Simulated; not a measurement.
**K: energies, forces and stress near the listed structure**

How do energy, forces, pressure and gap of K change under random distortions, further strains and shifts, swapped elements, distortions that keep the symmetry, other functionals? Each case is one self-consistent run.

Computed with an electronic-structure code (DFT PBEsol, scalar-relativistic, plane waves, PAW, unless a step's input says otherwise).

## Step 1: The system as given

The structure is tetragonal, space group P4/mmm (No. 123). Conventional cell: a = 10.080 Å, b = 10.080 Å, c = 4.325 Å, α = 90.00°, β = 90.00°, γ = 90.00°. K (site symmetry 4/mmm) is surrounded by 2 K at 4.32 Å.

Structure file:

```
CELL_PARAMETERS angstrom
10.07961 0.00000 0.00000
0.00000 10.07961 0.00000
0.00000 0.00000 4.32460
ATOMIC_POSITIONS crystal
K 0.00000 0.00000 0.00000
```

The structure comes from the Materials Project (structure only).

## Step 2: Random moves and strain, cell strained

What differs from the listed cell: strain xx, yy, zz, yz, xz, xy = -1.2, +0.0, -0.5, +0.9, +1.0, -0.3 %.

input.yaml

```yaml
crystal:
  lattice:
    - [9.9576423624, -0.0285252838, 0.1007960559]
    - [-0.0285252838, 10.0823270835, 0.0949498847]
    - [0.0432459833, 0.0407377163, 4.3031050763]
  atoms:
    - { symbol: K, position: [0.0, 0.0, 0.0] }
basis:
  ecutwfc: 420
kpoints:
  mp_grid: { grid: [4, 4, 8] }
hamiltonian:
  xc: pbesol
scf:
  occupations: { method: gaussian, width: 0.1 }
output:
  forces: true
  stress: true
  eigenvalues: true
```

The run is started by

```
> dft run input.yaml --threads 1 --pin off --max-ram 1331MiB --backend cpu --events-out ev --progress --plain --runs-dir out
```

The program printed (excerpt; [...] marks lines left out):

```text
Warning: RAYON_NUM_THREADS=1 ignored (pool sized by the plan → 1); use --threads N
[...]
Pseudopotentials: kind: paw
Pseudopotential: K, paw, valence charge 9, recommended cutoff 420 eV (normal), K.paw
Functional definition: PBEsol
[...]
Crystal: 1 atoms, lattice volume = 431.929 Å³
Basis set: ecut = 420 eV, 8441 PW (Γ), exchange–correlation on 144×144×60 points (8 copies of the dense FFT grid, shifted against one another)
Bands: 9, of which v1, the nominal top of the filled ones, is band 5 counted from 1 (4 counted from 0)
Symmetry: 2 space group operations
Space group: P-1 (ITA 2), of the structure as read, at distance tolerance 7.6e-5 Å
k-points: 68 of 128
[...]
SCF iter   1: F=—  HF=-1515.475322 eV  |F-HF|=—  |Δ(HF+E_count)|=         —  Δρ=5.61e-4  dr2=1.77e-3  ethr=1.77e-3  ⟨swp⟩=6.6  Hψ=5197  notcnv=0
[...]
SCF iter   7: F=-1515.476186 eV  HF=-1515.476186 eV  |F-HF|=9.41e-9  |Δ(HF+E_count)|=   2.39e-8  Δρ=1.39e-6  dr2=3.56e-8  ethr=1.11e-9  ⟨swp⟩=6.4  Hψ=3672  notcnv=0
[...]
SCF converged after 7 iterations
Free energy (F): -1515.476186 eV
[...]
E sigma→0 (E₀):  -1515.469388 eV
Entropy (-TS):   -0.013596 eV (-13.596 meV/atom)
Fermi energy:    -1.655315 eV
[...]
--- Forces (eV/Å), atoms counted from 1 ---
  atom   1  K      0.00000000     0.00000000     0.00000000
[...]
--- Stress (GPa, compression-positive) ---
       -0.004591       0.000021      -0.000339
        0.000021      -0.003944      -0.000327
       -0.000339      -0.000327      -0.038909
  P = ⅓ Tr σ = -0.0158 GPa (-0.158 kbar)
--- Band table (eV; the first three rows and the last of 68) ---
  k-point 0: bands = ["-34.1398", "-17.6924", "-17.6923", "-17.6119", "-2.2870", "-0.2684", "-0.2512", "0.2609", "0.4930"]
[...]
```

Run time: 10 s. Hardware: 1 thread of an x86-64 CPU, shared host; peak memory 0.7 GiB.

## Step 3: A change within the space group

What differs from the listed cell: strain xx, yy, zz, yz, xz, xy = -1.4, -1.4, -4.4, +0.0, +0.0, +0.0 %.

input.yaml

```yaml
crystal:
  lattice:
    - [9.9354672301, 0.0, 0.0]
    - [0.0, 9.9354672301, 0.0]
    - [0.0, 0.0, 4.133018624]
  atoms:
    - { symbol: K, position: [0.0, 0.0, 0.0] }
basis:
  ecutwfc: 420
kpoints:
  mp_grid: { grid: [4, 4, 10] }
hamiltonian:
  xc: pbesol
scf:
  occupations: { method: gaussian, width: 0.1 }
output:
  forces: true
  stress: true
  eigenvalues: true
```

The run is started by

```
> dft run input.yaml --threads 1 --pin off --max-ram 1331MiB --backend cpu --events-out ev --progress --plain --runs-dir out
```

The program printed (excerpt; [...] marks lines left out):

```text
Warning: RAYON_NUM_THREADS=1 ignored (pool sized by the plan → 1); use --threads N
[...]
[... 3 set-up lines as earlier in the session ...]
[...]
Crystal: 1 atoms, lattice volume = 407.985 Å³
Basis set: ecut = 420 eV, 7977 PW (Γ), exchange–correlation on 144×144×60 points (8 copies of the dense FFT grid, shifted against one another)
Bands: 9, of which v1, the nominal top of the filled ones, is band 5 counted from 1 (4 counted from 0)
Symmetry: 16 space group operations
Space group: P4/mmm (ITA 123), of the structure as read, at distance tolerance 7.4e-5 Å
k-points: 36 of 160
[...]
SCF iter   1: F=—  HF=-1515.494756 eV  |F-HF|=—  |Δ(HF+E_count)|=         —  Δρ=5.78e-4  dr2=1.28e-3  ethr=1.77e-3  ⟨swp⟩=6.6  Hψ=2746  notcnv=0
[...]
SCF iter   6: F=-1515.495819 eV  HF=-1515.495819 eV  |F-HF|=1.80e-9  |Δ(HF+E_count)|=   8.40e-8  Δρ=6.76e-7  dr2=1.31e-8  ethr=1.11e-9  ⟨swp⟩=8.1  Hψ=1823  notcnv=0
[...]
SCF converged after 6 iterations
Free energy (F): -1515.495819 eV
[...]
E sigma→0 (E₀):  -1515.495786 eV
Entropy (-TS):   -0.000065 eV (-0.065 meV/atom)
Fermi energy:    -1.581229 eV
[...]
--- Forces (eV/Å), atoms counted from 1 ---
  atom   1  K     -0.00000000    -0.00000000     0.00000000
[...]
--- Stress (GPa, compression-positive) ---
       -0.003004       0.000000       0.000000
        0.000000      -0.003004       0.000000
        0.000000       0.000000       0.024569
  P = ⅓ Tr σ = 0.0062 GPa (0.062 kbar)
--- Band table (eV; the first three rows and the last of 36) ---
  k-point 0: bands = ["-34.0712", "-17.6240", "-17.6240", "-17.5310", "-2.2910", "-0.2392", "-0.2392", "0.2876", "0.5125"]
[...]
```

Wall time 5.8 s (1 thread of an x86-64 CPU, shared host); peak memory 0.59 GiB.

## Step 4: A change within a subgroup

What differs from the listed cell: strain xx, yy, zz, yz, xz, xy = -0.9, -2.0, +4.5, +0.0, +0.0, +0.0 %.

input.yaml

```yaml
crystal:
  lattice:
    - [9.9852604817, 0.0, 0.0]
    - [0.0, 9.8730744715, 0.0]
    - [0.0, 0.0, 4.5195079767]
  atoms:
    - { symbol: K, position: [0.0, 0.0, 0.0] }
basis:
  ecutwfc: 420
kpoints:
  mp_grid: { grid: [4, 4, 8] }
hamiltonian:
  xc: pbesol
scf:
  occupations: { method: gaussian, width: 0.1 }
output:
  forces: true
  stress: true
  eigenvalues: true
```

The run is started by

```
> dft run input.yaml --threads 1 --pin off --max-ram 1331MiB --backend cpu --events-out ev --progress --plain --runs-dir out
```

The program printed (excerpt; [...] marks lines left out):

```text
Warning: RAYON_NUM_THREADS=1 ignored (pool sized by the plan → 1); use --threads N
[...]
[... 3 set-up lines as earlier in the session ...]
[...]
Crystal: 1 atoms, lattice volume = 445.557 Å³
Basis set: ecut = 420 eV, 8751 PW (Γ), exchange–correlation on 144×144×64 points (8 copies of the dense FFT grid, shifted against one another)
Bands: 9, of which v1, the nominal top of the filled ones, is band 5 counted from 1 (4 counted from 0)
Symmetry: 8 space group operations
Space group: Pmmm (ITA 47), of the structure as read, at distance tolerance 7.6e-5 Å
k-points: 45 of 128
[...]
SCF iter   1: F=—  HF=-1515.463836 eV  |F-HF|=—  |Δ(HF+E_count)|=         —  Δρ=5.52e-4  dr2=2.11e-3  ethr=1.77e-3  ⟨swp⟩=6.6  Hψ=3374  notcnv=0
[...]
SCF iter   6: F=-1515.465068 eV  HF=-1515.465068 eV  |F-HF|=4.37e-8  |Δ(HF+E_count)|=   1.53e-6  Δρ=2.73e-6  dr2=6.83e-8  ethr=1.11e-9  ⟨swp⟩=7.1  Hψ=2510  notcnv=0
[...]
SCF converged after 6 iterations
Free energy (F): -1515.465068 eV
[...]
E sigma→0 (E₀):  -1515.458324 eV
Entropy (-TS):   -0.013488 eV (-13.488 meV/atom)
Fermi energy:    -1.676147 eV
[...]
--- Forces (eV/Å), atoms counted from 1 ---
  atom   1  K      0.00000000     0.00000000     0.00000000
[...]
--- Stress (GPa, compression-positive) ---
       -0.004456       0.000000       0.000000
        0.000000      -0.005106       0.000000
        0.000000       0.000000      -0.125854
  P = ⅓ Tr σ = -0.0451 GPa (-0.451 kbar)
--- Band table (eV; the first three rows and the last of 45) ---
  k-point 0: bands = ["-34.1953", "-17.7469", "-17.7469", "-17.6765", "-2.2506", "-0.2385", "-0.2220", "0.2684", "0.4984"]
[...]
```

Run time: 7.2 s. Hardware: 1 thread of an x86-64 CPU, shared host; peak memory 0.64 GiB.

## Step 5: One element swapped, cell strained: K → Li, first probe

What differs from the listed cell: Li takes all sites of K, and lengths are scaled by 0.778 as a first guess of the size; strain xx, yy, zz, yz, xz, xy = -3.5, -3.5, -3.5, +0.0, +0.0, +0.0 %.

input.yaml

```yaml
crystal:
  lattice:
    - [7.5719615887, 0.0, 0.0]
    - [0.0, 7.5719615887, 0.0]
    - [0.0, 0.0, 3.2487077147]
  atoms:
    - { symbol: Li, position: [0.0, 0.0, 0.0] }
basis:
  ecutwfc: 420
kpoints:
  mp_grid: { grid: [4, 4, 6] }
hamiltonian:
  xc: pbesol
scf:
  occupations: { method: gaussian, width: 0.1 }
output:
  forces: true
  stress: true
  eigenvalues: true
```

The run is started by

```
> dft run input.yaml --threads 1 --pin off --max-ram 1331MiB --backend cpu --events-out ev --progress --plain --runs-dir out
```

The program printed (excerpt; [...] marks lines left out):

```text
Warning: RAYON_NUM_THREADS=1 ignored (pool sized by the plan → 1); use --threads N
[...]
[... 1 set-up line as earlier in the session ...]
Pseudopotential: Li, paw, valence charge 3, recommended cutoff 420 eV (normal), Li.paw
[... 1 set-up line as earlier in the session ...]
[...]
Crystal: 1 atoms, lattice volume = 186.263 Å³
Basis set: ecut = 420 eV, 3659 PW (Γ), exchange–correlation on 108×108×48 points (8 copies of the dense FFT grid, shifted against one another)
Bands: 6, of which v1, the nominal top of the filled ones, is band 2 counted from 1 (1 counted from 0)
[... 1 set-up line as earlier in the session ...]
Space group: P4/mmm (ITA 123), of the structure as read, at distance tolerance 5.7e-5 Å
k-points: 24 of 96
[...]
SCF iter   1: F=—  HF=-201.896811 eV  |F-HF|=—  |Δ(HF+E_count)|=         —  Δρ=5.53e-4  dr2=8.59e-4  ethr=1.77e-3  ⟨swp⟩=4.1  Hψ=1148  notcnv=0
[...]
SCF iter   6: F=-201.896899 eV  HF=-201.896899 eV  |F-HF|=1.71e-11  |Δ(HF+E_count)|=   2.91e-9  Δρ=2.71e-8  dr2=2.90e-12  ethr=1.21e-10  ⟨swp⟩=2.2  Hψ=470  notcnv=0
the search or the solves at the SCF's close seem to have found levels that the self-consistency loop had missed (the run counts 1). By its estimate they hold under 1e-12 electrons; where the run keeps them, the occupations were computed again with them
[...]
SCF converged after 6 iterations
Free energy (F): -201.896899 eV
[...]
E sigma→0 (E₀):  -201.896899 eV
Entropy (-TS):   -0.000000 eV (-0.000 meV/atom)
Fermi energy:    -2.504218 eV
[...]
--- Forces (eV/Å), atoms counted from 1 ---
  atom   1  Li     0.00000000    -0.00000000     0.00000000
[...]
--- Stress (GPa, compression-positive) ---
       -0.014597       0.000000       0.000000
        0.000000      -0.014597       0.000000
        0.000000       0.000000      -0.425017
  P = ⅓ Tr σ = -0.1514 GPa (-1.514 kbar)
--- Band table (eV; the first three rows and the last of 24) ---
  k-point 0: bands = ["-50.1625", "-3.3370", "-0.8391", "-0.8391", "0.5434", "1.1440"]
[...]
```

Run time: 2.5 s. Hardware: 1 thread of an x86-64 CPU, shared host; peak memory 0.38 GiB.

## Step 6: Substitution of an element, cell strained: K → Li

input.yaml: that of step 5 with these lines changed.

```diff
@@ -10,3 +10,3 @@
 kpoints:
-  mp_grid: { grid: [4, 4, 6] }
+  mp_grid: { grid: [6, 6, 14] }
 hamiltonian:
```

The run is started by

```
> dft run input.yaml --threads 1 --pin off --max-ram 1331MiB --backend cpu --events-out ev --progress --plain --runs-dir out
```

The program printed (excerpt; [...] marks lines left out):

```text
Warning: RAYON_NUM_THREADS=1 ignored (pool sized by the plan → 1); use --threads N
[...]
[... 3 set-up lines as earlier in the session ...]
[...]
Crystal: 1 atoms, lattice volume = 186.263 Å³
Basis set: ecut = 420 eV, 3659 PW (Γ), exchange–correlation on 108×108×48 points (8 copies of the dense FFT grid, shifted against one another)
Bands: 6, of which v1, the nominal top of the filled ones, is band 2 counted from 1 (1 counted from 0)
[... 2 set-up lines as earlier in the session ...]
k-points: 80 of 504
[...]
SCF iter   1: F=—  HF=-201.877271 eV  |F-HF|=—  |Δ(HF+E_count)|=         —  Δρ=5.36e-4  dr2=6.77e-4  ethr=1.77e-3  ⟨swp⟩=4.0  Hψ=3839  notcnv=0
[...]
SCF iter   6: F=-201.877367 eV  HF=-201.877367 eV  |F-HF|=8.47e-12  |Δ(HF+E_count)|=   2.09e-9  Δρ=1.71e-8  dr2=1.10e-12  ethr=8.85e-11  ⟨swp⟩=2.8  Hψ=1641  notcnv=0
[...]
SCF converged after 6 iterations
Free energy (F): -201.877367 eV
[...]
E sigma→0 (E₀):  -201.876833 eV
Entropy (-TS):   -0.001068 eV (-1.068 meV/atom)
Fermi energy:    -2.555488 eV
[...]
--- Forces (eV/Å), atoms counted from 1 ---
  atom   1  Li     0.00000000    -0.00000000     0.00000000
[...]
--- Stress (GPa, compression-positive) ---
       -0.015497       0.000000       0.000000
        0.000000      -0.015497       0.000000
        0.000000       0.000000      -0.398864
  P = ⅓ Tr σ = -0.1433 GPa (-1.433 kbar)
--- Band table (eV; the first three rows and the last of 80) ---
  k-point 0: bands = ["-50.1558", "-3.3329", "-0.8350", "-0.8350", "0.5441", "1.1449"]
[...]
```

Wall time 2.9 s (1 thread of an x86-64 CPU, shared host); peak memory 0.47 GiB.

(Continued in part 2 of 2.)
